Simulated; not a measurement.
CoIr:

```
CELL_PARAMETERS angstrom
2.67464 0.00000 0.00000
-1.33732 2.31631 0.00000
0.00000 0.00000 4.10252
ATOMIC_POSITIONS crystal
Ir 0.66667 0.33333 0.50000
Co 0.00000 0.00000 0.00000
```

The cell comes from a database or a generator and needn't be the stable form of this composition.

Alike in all runs: program unnamed; functional PBEsol; potentials or basis built-in PAW; cutoff 420 eV (not typed: the program's choice for these potentials); k mesh 11 × 11 × 7; occupations fermi-dirac, width 0.05 eV.

Starts and where they ended:

```csv
start,free energy over the lowest (meV/atom),net moment (μB),site or absolute moments (μB),gap
"collinear spin, ferromagnetic start of up to 2 μB",0.0,1.78,Ir +0.25; Co +1.58,none (metal or under the smearing width)
"collinear spin, ferromagnetic start of up to 3.5 μB",0.0,1.78,Ir +0.25; Co +1.58,none (metal or under the smearing width)
no spin polarisation,63.9,-,-,none (metal or under the smearing width)
"collinear spin, antiferromagnetic start of up to 2 μB",0.0,-1.78,Ir -0.25; Co -1.58,none (metal or under the smearing width)
"collinear spin, ferrimagnetic start of up to 1 μB",0.0,-1.78,Ir -0.25; Co -1.58,none (metal or under the smearing width)
"collinear spin, random start of up to 0.52 μB",0.0,1.78,Ir +0.25; Co +1.58,none (metal or under the smearing width)
```

Allowing spin polarisation gains 64 meV/atom. A still lower state may exist.

Caveats: the starting moments weren't kept (some runs).

Timing: 6 timed runs behind this (PBEsol single point; inputs of 2 atoms) took 1.9 to 6.7 s of wall time each (median 5 s), on 2 threads of Arm Neoverse V2. Launch command: `dft run input.yaml --threads 2 --pin off --max-ram 5632MiB --backend cpu --events-out ev --progress --plain --runs-dir out`. The hosts were shared, so the times are rough. The program was a development build.
